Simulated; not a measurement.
# C2H7GaOSi: one molecule under many settings, part 2 of 2

Gaussian basis; the settings change from run to run. The steps go on from the part before.

### Step 6. B97M-V/aug-pcseg-2

in.yaml reads:

```yaml
crystal:
  periodic: [false, false, false]
  atoms:
    - {symbol: O, position_ang: [-0.748062, 1.332441, 1.778013]}
    - {symbol: C, position_ang: [-0.227735, 0.550001, 0.783736]}
    - {symbol: Ga, position_ang: [1.658293, 0.025086, 1.050809]}
    - {symbol: C, position_ang: [-1.038055, 0.233480, -0.240111]}
    - {symbol: Si, position_ang: [-0.640363, -0.794127, -1.720662]}
    - {symbol: H, position_ang: [-0.078637, 1.490866, 2.450605]}
    - {symbol: H, position_ang: [2.204481, 0.634064, 2.404178]}
    - {symbol: H, position_ang: [2.541351, -0.851222, 0.118247]}
    - {symbol: H, position_ang: [-2.052852, 0.636178, -0.181646]}
    - {symbol: H, position_ang: [0.763590, -1.277036, -1.673975]}
    - {symbol: H, position_ang: [-1.548187, -1.971994, -1.798779]}
    - {symbol: H, position_ang: [-0.833824, -0.007747, -2.970414]}
basis:
  gaussian: {orbitals: aug-pcseg-2}
hamiltonian: {xc: {name: B97M-V}}
```

The run is started by

```console
dft run in.yaml --threads 4 --pin off --events-out ev --progress --plain --max-ram 10444MiB
```

Output (excerpt; [...] marks lines left out):

```text
Functional definition: B97M-V
  name "B97M-V"
  cite "Mardirossian & Head-Gordon, J. Chem. Phys. 142, 074111 (2015) doi:10.1063/1.4907719"
  cite "Becke, J. Chem. Phys. 107, 8554 (1997) doi:10.1063/1.475007"
  cite "Vydrov & Van Voorhis, J. Chem. Phys. 133, 244103 (2010) doi:10.1063/1.3521275"
  # Of w^i u^j: cxij and so on, Table III.
[...]
  gx(w, u) = cx00 + cx01*u + cx02*u^2 + (cx10 + cx11*u)*w
  gss(w, u) = css00 + css02*u^2 + css10*w + (css32*w^3 + css42*w^4)*u^2
  gos(w, u) = cos00 + cos01*u + cos03*u^3 + cos10*w + cos32*w^3*u^2
[...]
      + integral(e_c_pw_mod_opposite_spin*gos(b97_w_opposite, b97_u_opposite)) + vv10(b, c)
1808 factors; their error is unknown
[...]
mean field -64479.36249909 eV, -2369.5728661600 hartree, gradient 2.7e-5 eV, S^2 0.000000; 0 other end points of the search recorded, 0 dependent functions left out
reference -64479.36262932 eV, -2369.5728709458 hartree; 36, 36 occupied and 372, 372 virtual orbitals, 1808 factors
Total energy: -64479.36262932 eV, -2369.5728709458 hartree
```

Run time: 15 s. Hardware: 4 threads of INTEL XEON PLATINUM 8581C at 2.10GHz, shared host; peak memory 1.1 GiB.

### Step 7. r2SCAN/def2-TZVPD

Set apart from the defaults: multiplicity 3, D4 dispersion.

in.yaml: that of step 6 with these lines changed.

```diff
@@ -16,3 +16,4 @@
 basis:
-  gaussian: {orbitals: aug-pcseg-2}
-hamiltonian: {xc: {name: B97M-V}}
+  gaussian: {orbitals: def2-TZVPD}
+magnetization: {spin_polarized: true, initial_magnetization: 2}
+hamiltonian: {xc: {name: r2SCAN}, dispersion: d4}
```

Launched as before.

Output (excerpt; [...] marks lines left out):

```text
Functional definition: r2SCAN
  name "r2SCAN"
  cite "Furness, Kaplan, Ning, Perdew & Sun, J. Phys. Chem. Lett. 11, 8208 (2020) doi:10.1021/acs.jpclett.0c02405"
  cite "Furness, Kaplan, Ning, Perdew & Sun, J. Phys. Chem. Lett. 11, 9248 (2020) doi:10.1021/acs.jpclett.0c03077"
  parent r2scan
[...]
1540 factors; their error is unknown
[...]
mean field -64485.09577563 eV, -2369.7835601865 hartree, gradient 7.4e-5 eV, S^2 2.011774; 4 other end points of the search recorded, 0 dependent functions left out
reference -64485.09579967 eV, -2369.7835610702 hartree; 37, 35 occupied and 237, 239 virtual orbitals, 1540 factors
Total energy: -64485.16792542 eV, -2369.7862116426 hartree
```

It took 15 s on 4 threads of INTEL XEON PLATINUM 8581C at 2.10GHz, shared host; peak memory 0.68 GiB.

⟨S²⟩ 2.012.

### Step 8. BHLYP/aug-cc-pVTZ

This run has a grid of angular degree 23, high accuracy.

in.yaml: that of step 7 with these lines changed.

```diff
@@ -16,4 +16,5 @@
 basis:
-  gaussian: {orbitals: def2-TZVPD}
-magnetization: {spin_polarized: true, initial_magnetization: 2}
-hamiltonian: {xc: {name: r2SCAN}, dispersion: d4}
+  gaussian: {orbitals: aug-cc-pVTZ, final_grid: {core_spheres: 8, valence_spheres: 7, degree: 23}}
+hamiltonian: {xc: {name: BHLYP}}
+accuracy: high
+output: {forces: true}
```

Same command.

Output (excerpt; [...] marks lines left out):

```text
Functional definition: BHLYP
  name "BHLYP"
  cite "Becke, J. Chem. Phys. 98, 1372 (1993) doi:10.1063/1.464304"
  cite "Becke, Phys. Rev. A 38, 3098 (1988) doi:10.1103/PhysRevA.38.3098"
  cite "Lee, Yang & Parr, Phys. Rev. B 37, 785 (1988) doi:10.1103/PhysRevB.37.785"
[...]
6285 factors; integrals over basis functions are off by at most 4.2e-9 eV
[...]
mean field -64489.16606084 eV, -2369.9331404091 hartree, gradient 3.1e-8 eV, S^2 0.000000; 0 other end points of the search recorded, 0 dependent functions left out
[...]
reference -64489.16610166 eV, -2369.9331419091 hartree; 36, 36 occupied and 372, 372 virtual orbitals, 6285 factors
Total energy: -64489.16610166 eV, -2369.9331419091 hartree
Atom 0 at    -0.748062     1.332441     1.778013 Å, force     0.519797     0.008298     0.332398 eV/Å
Atom 1 at    -0.227735     0.550001     0.783736 Å, force    -0.396317    -0.114339    -0.438920 eV/Å
Atom 2 at     1.658293     0.025086     1.050809 Å, force     0.177778    -0.020313     0.074018 eV/Å
Atom 3 at    -1.038055     0.233480    -0.240111 Å, force     0.025023     0.286314     0.500737 eV/Å
Atom 4 at    -0.640363    -0.794127    -1.720662 Å, force     0.027396    -0.151113    -0.235799 eV/Å
Atom 5 at    -0.078637     1.490866     2.450605 Å, force    -0.487847    -0.041003    -0.364715 eV/Å
Atom 6 at     2.204481     0.634064     2.404178 Å, force    -0.034812    -0.053916    -0.111547 eV/Å
Atom 7 at     2.541351    -0.851222     0.118247 Å, force    -0.087445     0.083489     0.086994 eV/Å
Atom 8 at    -2.052852     0.636178    -0.181646 Å, force     0.319187    -0.120444    -0.010928 eV/Å
Atom 9 at     0.763590    -1.277036    -1.673975 Å, force    -0.218435     0.068339    -0.019417 eV/Å
Atom 10 at    -1.548187    -1.971994    -1.798779 Å, force     0.127697     0.165028     0.011289 eV/Å
Atom 11 at    -0.833824    -0.007747    -2.970414 Å, force     0.027978    -0.110340     0.175890 eV/Å
Dipole moment:     0.280307     0.006328     0.181199 e Å
```

Wall time 55 s (4 threads of INTEL XEON PLATINUM 8581C at 2.10GHz, shared host); peak memory 6.4 GiB.

Largest force 0.617 eV/Å, dipole 1.60 D.

### Step 9. SPW92/cc-pVTZ-DK

This run has multiplicity 3, the search for lower states set to full.

in.yaml: that of step 8 with these lines changed.

```diff
@@ -16,5 +16,5 @@
 basis:
-  gaussian: {orbitals: aug-cc-pVTZ, final_grid: {core_spheres: 8, valence_spheres: 7, degree: 23}}
-hamiltonian: {xc: {name: BHLYP}}
-accuracy: high
-output: {forces: true}
+  gaussian: {orbitals: cc-pVTZ-DK}
+magnetization: {spin_polarized: true, initial_magnetization: 2}
+hamiltonian: {xc: {name: SPW92}}
+scf: {lower_state_search: full}
```

Same command.

Output (excerpt; [...] marks lines left out):

```text
Functional definition: SPW92
  name "SPW92"
  cite "Dirac, Proc. Camb. Phil. Soc. 26, 376 (1930) doi:10.1017/S0305004100016108"
  cite "Slater, Phys. Rev. 81, 385 (1951) doi:10.1103/PhysRev.81.385"
  cite "Perdew & Wang, Phys. Rev. B 45, 13244 (1992) doi:10.1103/PhysRevB.45.13244"
[...]
1556 factors; their error is unknown
[...]
mean field -64871.61999447 eV, -2383.9880632334 hartree, gradient 1.6e-5 eV, S^2 2.002979; 15 other end points of the search recorded, 0 dependent functions left out
reference -64871.62004217 eV, -2383.9880649865 hartree; 37, 35 occupied and 228, 230 virtual orbitals, 1556 factors
Total energy: -64871.62004217 eV, -2383.9880649865 hartree
Relativity: scalar
```

It took 20 s on 4 threads of INTEL XEON PLATINUM 8581C at 2.10GHz, shared host; peak memory 1 GiB.

⟨S²⟩ 2.003.

### Step 10. wPBEh/ANO-RCC-VTZP

Set apart from the defaults: charge +1, multiplicity 2, density fitting with def2-universal-jkfit, a point charge of -1.00 e beside it.

in.yaml: that of step 9 with these lines changed.

```diff
@@ -16,5 +16,5 @@
 basis:
-  gaussian: {orbitals: cc-pVTZ-DK}
-magnetization: {spin_polarized: true, initial_magnetization: 2}
-hamiltonian: {xc: {name: SPW92}}
-scf: {lower_state_search: full}
+  gaussian: {orbitals: ANO-RCC-VTZP, fitting: {mean_field: def2-universal-jkfit}, point_charges: [{charge: -1.00, position_ang: [5.466, -0.350, 0.415]}]}
+total_charge: 1
+magnetization: {spin_polarized: true, initial_magnetization: 1}
+hamiltonian: {xc: {name: wPBEh}}
```

Same command.

Output (excerpt; [...] marks lines left out):

```text
Functional definition: wPBEh
  name "wPBEh"
  cite "Heyd, Scuseria & Ernzerhof, J. Chem. Phys. 118, 8207 (2003) doi:10.1063/1.1564060"
  cite "Krukau, Vydrov, Izmaylov & Scuseria, J. Chem. Phys. 125, 224106 (2006) doi:10.1063/1.2404663"
  cite "Heyd & Scuseria, J. Chem. Phys. 120, 7274 (2004) doi:10.1063/1.1668634"
  cite "Ernzerhof & Perdew, J. Chem. Phys. 109, 3313 (1998) doi:10.1063/1.476928"
  cite "Perdew, Burke & Ernzerhof, Phys. Rev. Lett. 77, 3865 (1996) doi:10.1103/PhysRevLett.77.3865"
  parent pbe
[...]
747 factors; integrals over basis functions are off by at most 5.8e-1 eV
747 factors; integrals over basis functions are off by at most 3.0e-7 eV
[...]
mean field -65008.14404721 eV, -2389.0052296322 hartree, gradient 1.6e-5 eV, S^2 0.757446; 6 other end points of the search recorded, 0 dependent functions left out
reference -65008.14411984 eV, -2389.0052323014 hartree; 36, 35 occupied and 229, 230 virtual orbitals, 747 factors
Total energy: -65008.14411984 eV, -2389.0052323014 hartree
Relativity: scalar
```

Run time: 23 s. Hardware: 4 threads of INTEL XEON PLATINUM 8581C at 2.10GHz, shared host; peak memory 1.3 GiB.

⟨S²⟩ 0.757.

### Step 11. All runs side by side

```tsv
level	charge	multiplicity	geometry	functions	energy (eV)	time
r2SCAN/STO-3G	1	2	shaken	49	-63716.083	14 s
PBE/aug-pcseg-2	0	1	shaken	408	-64475.509	33 s
B97M-V/cc-pVTZ-DK	0	1	relaxed	265	-65012.431	3.4 s
wB97M-V/def2-TZVP	0	3	relaxed	220	-64482.652	16 s
B97M-V/aug-pcseg-2	0	1	relaxed	408	-64479.363	15 s
r2SCAN/def2-TZVPD	0	3	relaxed	274	-64485.168	15 s
BHLYP/aug-cc-pVTZ	0	1	relaxed	408	-64489.166	55 s
SPW92/cc-pVTZ-DK	0	3	relaxed	265	-64871.620	20 s
wPBEh/ANO-RCC-VTZP	1	2	relaxed, point charge	265	-65008.144	23 s
```

### Step 12. Outcome

What follows sums up all 2 parts.

| quantity | value |
| --- | --- |
| runs | 9 |
| quickest | B97M-V/cc-pVTZ-DK, 3.4 s |
| slowest | BHLYP/aug-cc-pVTZ, 55 s |
| spread of total energies, same state and geometry | 533.1 eV |

Run time spans a factor of 16, from B97M-V/cc-pVTZ-DK to BHLYP/aug-cc-pVTZ. The jobs differ in tasks and options as well as level. Total energies at one charge and spin differ by 533 eV between levels, so only differences within one level mean anything. Some of these runs are scalar-relativistic and others not, which shifts the totals of all-electron atoms past neon by several eV an atom and more; core potentials, where a basis has them, take the core out of the total altogether. At the PBE0-D4/def2-TZVP geometry and in the same state, the sound runs without point charges leave forces up to 0.62 eV/Å (BHLYP/aug-cc-pVTZ).

Hardware for the timed runs behind this: 4 threads of Intel Xeon Platinum 8581C. The machines were shared with other jobs. The program was a development build.
